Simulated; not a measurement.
# NaCaHfBiO6: normal modes and further scans, part 3 of 3

The task, for NaCaHfBiO6: relax the cell, compute the harmonic modes and push the atoms along a low mode and relax.

DFT PBE, scalar-relativistic, plane waves, PAW. Earlier steps stand in the parts before.

### Step 8. Relaxing from there

input.yaml

```yaml
crystal:
  lattice:
    - [0.0, 4.1352079365, 4.1352079365]
    - [4.1352079365, 0.0, 4.1352079365]
    - [4.1352079365, 4.1352079365, 0.0]
  atoms:
    - { symbol: Na, position: [0.75, 0.75, 0.75] }
    - { symbol: Ca, position: [0.25, 0.25, 0.25] }
    - { symbol: Hf, position: [0.5, 0.5, 0.5] }
    - { symbol: Bi, position: [0.0, 0.0, 0.0] }
    - { symbol: O, position: [0.7623375709, 0.2376624291, 0.2652164091] }
    - { symbol: O, position: [0.2436751879, 0.7730067172, 0.7241144446] }
    - { symbol: O, position: [0.753895154, 0.7432260078, 0.2484330397] }
    - { symbol: O, position: [0.2484330397, 0.2544457985, 0.753895154] }
    - { symbol: O, position: [0.2622100297, 0.7294490177, 0.2406688085] }
    - { symbol: O, position: [0.7294490177, 0.2622100297, 0.7676721441] }
basis:
  ecutwfc: 420
kpoints:
  mp_grid: { grid: [6, 6, 6] }
hamiltonian:
  xc: pbe
scf:
  occupations: { method: gaussian, width: 0.05 }
output:
  forces: true
  stress: true
  eigenvalues: true
  write_density: true
  write_potential: true
  elf: true
  volumetric_format: npy
relax:
  adjacent_minimum: "off"
  f_tol: 0.008
  max_steps: 80
  cell: { stress_tol: 0.08 }
```

The run is started by

```bash
$ dft run input.yaml --threads 2 --pin off --max-ram 5120MiB --backend cpu --events-out ev --progress --plain --runs-dir out
```

Output:

```text
Warning: RAYON_NUM_THREADS=2 ignored (pool sized by the plan → 2); use --threads N
Engine: dft, x86_64-unknown-linux-gnu
Pseudopotentials: kind: paw
Pseudopotential: Na, paw, valence charge 9, recommended cutoff 420 eV (normal), Na.paw
Pseudopotential: Ca, paw, valence charge 10, recommended cutoff 420 eV (normal), Ca.paw
Pseudopotential: Hf, paw, valence charge 26, recommended cutoff 420 eV (normal), Hf.paw
Pseudopotential: Bi, paw, valence charge 15, recommended cutoff 420 eV (normal), Bi.paw
Pseudopotential: O, paw, valence charge 6, recommended cutoff 420 eV (normal), O.paw
Functional definition: PBE
  parameter kappa = 0.804
  parameter beta = 0.06672455060314922
  exchange = pbe_x(kappa = kappa, mu = beta*pi^2/3)
  correlation = pbe_c(beta = beta)
Crystal: 10 atoms, lattice volume = 141.424 Å³
Basis set: ecut = 420 eV, 2733 PW (Γ), exchange–correlation on 80×80×80 points (8 copies of the dense FFT grid, shifted against one another)
Bands: 58, of which v1, the nominal top of the filled ones, is band 48 counted from 1 (47 counted from 0)
Symmetry: 1 space group operations
Space group: P1 (ITA 1), of the structure as read, at distance tolerance 5.2e-5 Å
k-points: 112 of 216 (time reversal used)
Non-local potential: Na, projectors of the file, l = 0: 3, l = 1: 2, l = 2: 1
Non-local potential: Ca, projectors of the file, l = 0: 3, l = 1: 2, l = 2: 2
Non-local potential: Hf, projectors of the file, l = 0: 3, l = 1: 2, l = 2: 2, l = 3: 3
Non-local potential: Bi, projectors of the file, l = 0: 2, l = 1: 2, l = 2: 2, l = 3: 2
Non-local potential: O, projectors of the file, l = 0: 2, l = 1: 2, l = 2: 1
PAW form: soft (Blöchl's): semilocal exchange-correlation on the pseudo side does not see the compensation charge
PAW one-centre angular grid: Na, 110 points (default); XC on 64 Gauss nodes
PAW one-centre angular grid: Ca, 110 points (default); XC on 64 Gauss nodes
PAW one-centre angular grid: Hf, 590 points (default); XC on 64 Gauss nodes
PAW one-centre angular grid: Bi, 590 points (default); XC on 64 Gauss nodes
PAW one-centre angular grid: O, 110 points (default); XC on 64 Gauss nodes
Initial density: superposition of atomic densities (neutral atoms: chi_scale 0, normalization atom), corrected by the library's trained network
Initial wavefunctions: pseudopotential atomic-orbital guess
Functional: x = pbe(κ = 0.804, μ = 0.2195149727645171), c = pbe(β = 0.06672455060314922)
SCF iter   1: F=—  HF=-34832.035214 eV  |F-HF|=—  |Δ(HF+E_count)|=         —  Δρ=2.00e-3  dr2=3.68e-3  ethr=1.77e-3  ⟨swp⟩=7.2  Hψ=26886  notcnv=0  defer=73
preconditioner: auto → Resta (q_TF=auto, 2.558 Å⁻¹)  ε∞=3.9  [insulator: Δε(μ)=1.621 eV  Ē_g=17.445 eV  σ=0.050 eV  W_gap=1.00  n_scr=50 (ndim 8)  ℏωp=29.6 eV  f_vac=0.061  D(μ)=0.00/eV (n_scr^D=0)  ε∞_Penn≈3.9]
SCF iter   2: F=—  HF=-34832.038493 eV  |F-HF|=—  |Δ(HF+E_count)|=   3.28e-3  Δρ=9.38e-4  dr2=5.94e-4  ethr=3.83e-6  ⟨swp⟩=2.6  Hψ=13068  notcnv=0  defer=249
SCF iter   3: F=—  HF=-34832.038990 eV  |F-HF|=—  |Δ(HF+E_count)|=   4.97e-4  Δρ=2.56e-4  dr2=5.68e-5  ethr=6.19e-7  ⟨swp⟩=2.4  Hψ=11609  notcnv=0  defer=249
SCF iter   4: F=—  HF=-34832.039028 eV  |F-HF|=—  |Δ(HF+E_count)|=   3.85e-5  Δρ=1.08e-4  dr2=1.15e-5  ethr=5.91e-8  ⟨swp⟩=2.0  Hψ=11426  notcnv=0  defer=249
SCF iter   5: F=—  HF=-34832.039036 eV  |F-HF|=—  |Δ(HF+E_count)|=   7.47e-6  Δρ=4.09e-5  dr2=1.78e-6  ethr=1.20e-8  ⟨swp⟩=2.0  Hψ=9140  notcnv=0  defer=249
SCF iter   6: F=—  HF=-34832.039037 eV  |F-HF|=—  |Δ(HF+E_count)|=   8.20e-7  Δρ=1.98e-5  dr2=4.76e-7  ethr=1.85e-9  ⟨swp⟩=2.0  Hψ=11597  notcnv=0  defer=249
SCF iter   7: F=-34832.039037 eV  HF=-34832.039037 eV  |F-HF|=1.20e-8  |Δ(HF+E_count)|=   1.57e-8  Δρ=8.38e-6  dr2=7.85e-8  ethr=1.04e-10  ⟨swp⟩=13.2  Hψ=49430  notcnv=0
SCF 1 converged in 7 iterations: F = -34832.039037 eV  dr2 = 7.85e-8
relax step   1: F+E_penalty+E_count = -34832.03903676 eV  Δ(F+E_penalty+E_count) = +0.000e0 eV  max|allowed force component| = 3.005e-1 eV/Å  Δτ_max = 0.0000 Å  P = -0.363 GPa  Ω = 141.424 Å³  (7 SCF iters, dr2 threshold 1.00e-7 eV, accepted)
[... from here on, the SCF cycles and remarks between the steps are left out ...]
relax step   2: F+E_penalty+E_count = -34832.19314334 eV  Δ(F+E_penalty+E_count) = -1.541e-1 eV  max|allowed force component| = 4.450e-1 eV/Å  Δτ_max = 0.1037 Å  P = -0.000 GPa  Ω = 140.424 Å³  energy of the carried Pulay correction = +3.295e-3 eV  (7 SCF iters, dr2 threshold 1.00e-6 eV, accepted)
relax step   3: F+E_penalty+E_count = -34832.57177919 eV  Δ(F+E_penalty+E_count) = -3.786e-1 eV  max|allowed force component| = 4.590e-1 eV/Å  Δτ_max = 0.1950 Å  P = -0.438 GPa  Ω = 138.926 Å³  energy of the carried Pulay correction = +8.272e-3 eV  (8 SCF iters, dr2 threshold 1.00e-6 eV, accepted)
relax step   4: F+E_penalty+E_count = -34832.80785222 eV  Δ(F+E_penalty+E_count) = -2.361e-1 eV  max|allowed force component| = 3.701e-1 eV/Å  Δτ_max = 0.1383 Å  P = +0.299 GPa  Ω = 136.401 Å³  energy of the carried Pulay correction = +1.679e-2 eV  (8 SCF iters, dr2 threshold 1.00e-6 eV, accepted)
relax step   5: F+E_penalty+E_count = -34832.85124944 eV  Δ(F+E_penalty+E_count) = -4.340e-2 eV  max|allowed force component| = 5.697e-1 eV/Å  Δτ_max = 0.1987 Å  P = +0.304 GPa  Ω = 134.177 Å³  energy of the carried Pulay correction = +2.442e-2 eV  (8 SCF iters, dr2 threshold 1.00e-6 eV, accepted)
relax step   6: F+E_penalty+E_count = -34833.01676677 eV  Δ(F+E_penalty+E_count) = -1.655e-1 eV  max|allowed force component| = 3.072e-1 eV/Å  Δτ_max = 0.2000 Å  P = -0.546 GPa  Ω = 135.653 Å³  energy of the carried Pulay correction = +1.934e-2 eV  (8 SCF iters, dr2 threshold 1.00e-6 eV, accepted)
relax step   7: F+E_penalty+E_count = -34833.04609633 eV  Δ(F+E_penalty+E_count) = -2.933e-2 eV  max|allowed force component| = 2.735e-1 eV/Å  Δτ_max = 0.1528 Å  P = -0.056 GPa  Ω = 134.988 Å³  energy of the carried Pulay correction = +2.162e-2 eV  (8 SCF iters, dr2 threshold 1.00e-6 eV, accepted)
relax step   8: F+E_penalty+E_count = -34833.04914233 eV  Δ(F+E_penalty+E_count) = -3.046e-3 eV  max|allowed force component| = 2.732e-2 eV/Å  Δτ_max = 0.0239 Å  P = -0.018 GPa  Ω = 134.916 Å³  energy of the carried Pulay correction = +2.187e-2 eV  (6 SCF iters, dr2 threshold 1.00e-6 eV, accepted)
relax step   9: F+E_penalty+E_count = -34833.04950948 eV  Δ(F+E_penalty+E_count) = -3.671e-4 eV  max|allowed force component| = 3.629e-3 eV/Å  Δτ_max = 0.0210 Å  P = -0.010 GPa  Ω = 134.905 Å³  energy of the carried Pulay correction = +2.191e-2 eV  (7 SCF iters, dr2 threshold 4.66e-8 eV, accepted)
relax step  10: F+E_penalty+E_count = -34833.04962000 eV  Δ(F+E_penalty+E_count) = -1.105e-4 eV  max|allowed force component| = 5.772e-3 eV/Å  Δτ_max = 0.0094 Å  P = +0.004 GPa  Ω = 134.880 Å³  energy of the carried Pulay correction = +2.199e-2 eV  (9 SCF iters, accepted)
relax step  11: F+E_penalty+E_count = -34833.03218205 eV  Δ(F+E_penalty+E_count) = +1.744e-2 eV  max|allowed force component| = 5.685e-3 eV/Å  Δτ_max = 0.0000 Å  P = -0.216 GPa  Ω = 134.880 Å³  stress off target by 2.54e-1 GPa  SCF on the basis re-selected at this cell (its energy is not comparable with the rows above)  (7 SCF iters)
relax step  12: F+E_penalty+E_count = -34833.03315897 eV  Δ(F+E_penalty+E_count) = -9.769e-4 eV  max|allowed force component| = 4.836e-3 eV/Å  Δτ_max = 0.0093 Å  P = +0.017 GPa  Ω = 134.656 Å³  energy of the carried Pulay correction = +7.933e-4 eV  (6 SCF iters, dr2 threshold 1.61e-7 eV, accepted)
relax step  13: F+E_penalty+E_count = -34833.03228239 eV  Δ(F+E_penalty+E_count) = +8.766e-4 eV  max|allowed force component| = 4.834e-3 eV/Å  Δτ_max = 0.0000 Å  P = +0.011 GPa  Ω = 134.656 Å³  stress off target by 2.03e-2 GPa  SCF on the basis re-selected at this cell (its energy is not comparable with the rows above)  (6 SCF iters)
basis re-selected at this cell: Δ(F+E_penalty+E_count) = +8.766e-4 eV, ΔP = -0.006 GPa vs the last step (what re-selecting the basis moved, of the pressure what is left beyond the Pulay correction that the steps carried, after the strain that the cell walked since its last selection, with what the two solves' SCF thresholds leave and, on support functions, any second-order correction that the steps lacked; it is no measure of the basis error at this ecutwfc). This SCF's stress stands 2.03e-2 GPa from its target on what of the cell is left free (relax.cell.stress_tol is 8.00e-2 GPa) and its largest allowed force component is 4.83e-3 eV/Å (relax.f_tol is 8.00e-3 eV/Å): within both
SCF converged after 6 iterations
Free energy (F): -34833.032282 eV
Harris-Foulkes:  -34833.032282 eV  (|F-HF|=1.38e-10)
Internal energy: -34833.032282 eV  (E = F + TS)
E sigma→0 (E₀):  -34833.032282 eV
Fermi energy:    8.999785 eV
--- Per-component energies (eV) ---
  E_band       = -532.182614
  E_kinetic    = 2171.525651
  E_local      = -11919.752940  (includes V_loc(G=0)·N_el)
  E_nonlocal   = -204.779531
  E_hartree    = 4902.980472
  E_xc         = -1067.243384
  E_vxc        = -1193.422936  (∫ρ·V_xc dr)
  E_paw        = -19668.909569  (= ΣΔE_a)
  E_vpaw       = 808.272818  (= ΣTr[D̂ρ^β])
  E_aug_tail   = 0.013888  (compensation charges beyond the density's cutoff)
  E_ewald      = -9046.866870
  E_smearing   = -0.000000  (= −TS)
  E_closure    = 0.000000  (closes the sum)
  Σ components = -34833.032282   (vs F -34833.032282, Δ=0.00e0)
--- Forces (eV/Å), atoms counted from 1 ---
  atom   1  Na     0.00043189     0.00030612    -0.00020295
  atom   2  Ca    -0.00137978    -0.00117257     0.00210399
  atom   3  Hf     0.00371278     0.00030825     0.00016223
  atom   4  Bi     0.00021548    -0.00201319     0.00201505
  atom   5  O     -0.00483401     0.00234355    -0.00367177
  atom   6  O      0.00190790     0.00104302    -0.00148942
  atom   7  O     -0.00060992    -0.00022667     0.00145572
  atom   8  O      0.00064990    -0.00119858    -0.00224552
  atom   9  O     -0.00048080    -0.00164549     0.00019894
  atom  10  O      0.00039105     0.00226139     0.00168335
  max |Σ_I F_I| component: 9.62e-6 eV/Å
--- Stress (GPa, compression-positive) ---
        0.003106      -0.004220       0.009208
       -0.004220       0.017822      -0.000259
        0.009208      -0.000259       0.011088
  P = ⅓ Tr σ = 0.0107 GPa (0.107 kbar)
--- Band table (eV; the first three rows and the last of 112) ---
  k-point 0: bands = ["-51.6778", "-40.7504", "-29.7064", "-20.5185", "-20.4909", "-20.4669", "-13.6154", "-13.5749", "-13.1952", "-13.1763", "-13.1741", "-12.6999", "-12.6716", "-12.6542", "-10.8684", "-10.8458", "-10.7940", "-9.2190", "-7.5901", "-7.5526", "-7.3811", "-7.1425", "-7.0046", "-1.5366", "-1.5320", "-1.5298", "-1.5262", "-1.5234", "-1.5188", "-1.5174", "-0.5259", "4.5731", "4.9065", "4.9235", "5.4452", "5.5271", "5.5806", "5.9692", "6.0271", "7.0499", "7.4555", "7.5456", "7.7368", "7.8120", "7.9568", "8.0559", "8.1328", "8.2860", "10.1640", "13.8008", "14.0790", "14.3721", "14.4714", "15.0920", "15.2045", "15.3367", "15.7004", "15.9256"]
[... 3 lines left out ...]
--- Relaxed structure (11 steps of the walk, 11 accepted, 2 SCFs on fresh bases) ---
  F+E_penalty+E_count = -34833.03228239 eV   max|allowed force component| = 4.834e-3 eV/Å   (the final SCF, on the basis selected at the relaxed cell)
  cell:  # Å, volume = 134.6557 Å³
    - [-4.084869083652873e-5, 4.120621961888124, 4.1223092999573385]
    - [4.039379196035192, 0.03820360524097426, 4.0840648460255276]
    - [4.0387942920588085, 4.081792603979929, 0.03878850921735755]
  atoms:
    - { symbol: Na, position: [0.7497423875609202, 0.7313822612120215, 0.7674774390073819] }
    - { symbol: Ca, position: [0.24805447948095602, 0.27743203506609604, 0.2226092226290231] }
    - { symbol: Hf, position: [0.501464565773946, 0.5000780634608282, 0.49666273399645666] }
    - { symbol: Bi, position: [-0.00042772540032761676, 0.002283890004134217, -0.001581835672993424] }
    - { symbol: O, position: [0.7505068992631406, 0.15037767134477859, 0.3549239270574905] }
    - { symbol: O, position: [0.2525691887516961, 0.8672278136825744, 0.6290024549203226] }
    - { symbol: O, position: [0.8157362502079275, 0.6805056290882139, 0.19904433607367045] }
    - { symbol: O, position: [0.19888781855209686, 0.30582871459285743, 0.8157424700314537] }
    - { symbol: O, position: [0.3053761017701713, 0.6794674484333842, 0.19865057727705132] }
    - { symbol: O, position: [0.6780900339394731, 0.3054164731151119, 0.8174686746801452] }
```

Wall time 9.5 min (2 threads of Intel Xeon Platinum 8259CL at 2.50GHz (Skylake/Cascade Lake), shared host); peak memory 1 GiB.

Relaxation path:

```csv
step,E - E(step 1) (eV/cell),largest force component (eV/Å),pressure (GPa),volume (Å³)
1,0.0000,0.3005,-0.36,141.42
2,-0.1541,0.4450,0.00,140.42
3,-0.5327,0.4590,-0.44,138.93
4,-0.7688,0.3701,0.30,136.40
5,-0.8122,0.5697,0.30,134.18
6,-0.9777,0.3072,-0.55,135.65
7,-1.0071,0.2735,-0.06,134.99
8,-1.0101,0.0273,-0.02,134.92
9,-1.0105,0.0036,-0.01,134.91
10,-1.0106,0.0058,0.00,134.88
11,-0.9931,0.0057,-0.22,134.88
12,-0.9941,0.0048,0.02,134.66
13,-0.9932,0.0048,0.01,134.66
```

Step 1 is the start. Steps 11, 13 each repeat the geometry before them on a plane-wave basis chosen anew, so the energy can jump there without any move.

|  | before | after | change |
| --- | --- | --- | --- |
| a (Å) | 5.848 | 5.829 | -0.3 % |
| b (Å) | 5.848 | 5.744 | -1.8 % |
| c (Å) | 5.848 | 5.742 | -1.8 % |
| α (°) | 60.00 | 59.73 | -0.5 % |
| β (°) | 60.00 | 59.52 | -0.8 % |
| γ (°) | 60.00 | 59.50 | -0.8 % |
| volume (Å³/atom) | 14.14 | 13.47 | -4.8 % |
| shortest distance (Å) | 2.056 | 2.072 | +0.8 % |
| space group (0.01 Å) | P1 | P1 | same |

Density in a lattice plane of the grid's cell (edges 5.83 and 5.74 Å, at 0.199 of the third edge), which holds Ca and O.

Ten even steps from ' ' (0.03 e/Å³) to '@' (7.02 e/Å³):
```
                                            ....
                                              ..
                                                
        ..::::::..              ..::::::..      
        ..--****==..            ..--****==::..  
        ..--##@@%%==..          ..--##@@@@++::  
          ::++@@@@**--..          ..==%%@@##--..
            ::==**++::..            ..--++++--..
              ....::..                  ..::....
                                                
        ....                                    
      ::------..                                
    ..::++####==::                              
      ::++%%@@%%++::                            
      ..--**%%%%**--..              ....        
        ..::++**++--..              ......      
            ..::::::..                ......    
                                        ....    
                                                
                                            ..  
```
Columns run along the first of these edges and rows up along the second, over one cell in 24 and 20 even steps from the bottom left corner. Atoms in the plane (fractional): Ca at (0.25, 0.28), O at (0.82, 0.68), O at (0.31, 0.68).

ELF in the same plane.

Ten even steps from '0' (0.01) to '9' (0.86):
```
321111100000001111122333
322234442100013454322333
322467876410024678764223
223589999741014799988532
112588789974103799878863
211488646996201589744886
510279854798410268864798
720037998898520026888899
620002699998520002589999
310121136776410000135776
103677410233100000001232
015999973100000133210000
016999999510001356653100
004899999840001467876420
002699999972001367888641
100279999983000246888753
200026899984000124677764
210000367752000012345543
210000001110000001223332
211000000000000001122332
```
Columns run along the first of these edges and rows up along the second, over one cell in 24 and 20 even steps from the bottom left corner. Atoms in the plane (fractional): Ca at (0.25, 0.28), O at (0.82, 0.68), O at (0.31, 0.68).

Both are smooth fields of the valence electrons: close to the nuclei they are not physical.

Outside the cores ELF peaks at 0.86 in the shell around O, 0.6 Å from O; 0.85 beside O, off the lines to its neighbours, 0.6 Å from O.

### Step 9. Outcome

What follows sums up all 3 parts. 

| quantity | value |
| --- | --- |
| relaxed cell (conventional) | a = 8.270 Å, b = 8.270 Å, c = 8.270 Å, α = 90.00°, β = 90.00°, γ = 90.00° |
| space group (0.01 Å) | F-43m (No. 216) |
| volume | 14.14 Å³/atom |
| formation energy (elements from runs with the same settings, not shown) | -2.10 eV/atom |
| modes | 30 from 204i to 805 cm⁻¹ |
| end of the relaxation, from the reference (kick along a soft mode) | -107.7 meV/atom |
| final space group (kick along a soft mode) | P1 (tolerance 0.01 Å; reference F-43m) |
| volume change (kick along a soft mode) | -4.79 % |
| step 4, run with xc lda, ecutwfc left out (against step 3) | converged; the pressure goes from 0.0 to -8.4 GPa; the gap on the mesh goes from 1.65 to 1.53 eV |

In words: The volume hardly moved (-0.2 %). 6 modes are unstable at this geometry, the strongest at 204i cm⁻¹. Kick along a soft mode: it ends 107.7 meV/atom below the reference in P1: the more symmetric structure was not the lowest nearby. These runs have no spin-orbit coupling; with Bi, Hf it would split and shift bands.

These are semilocal Kohn-Sham gaps, which aren't the measured quantity. 
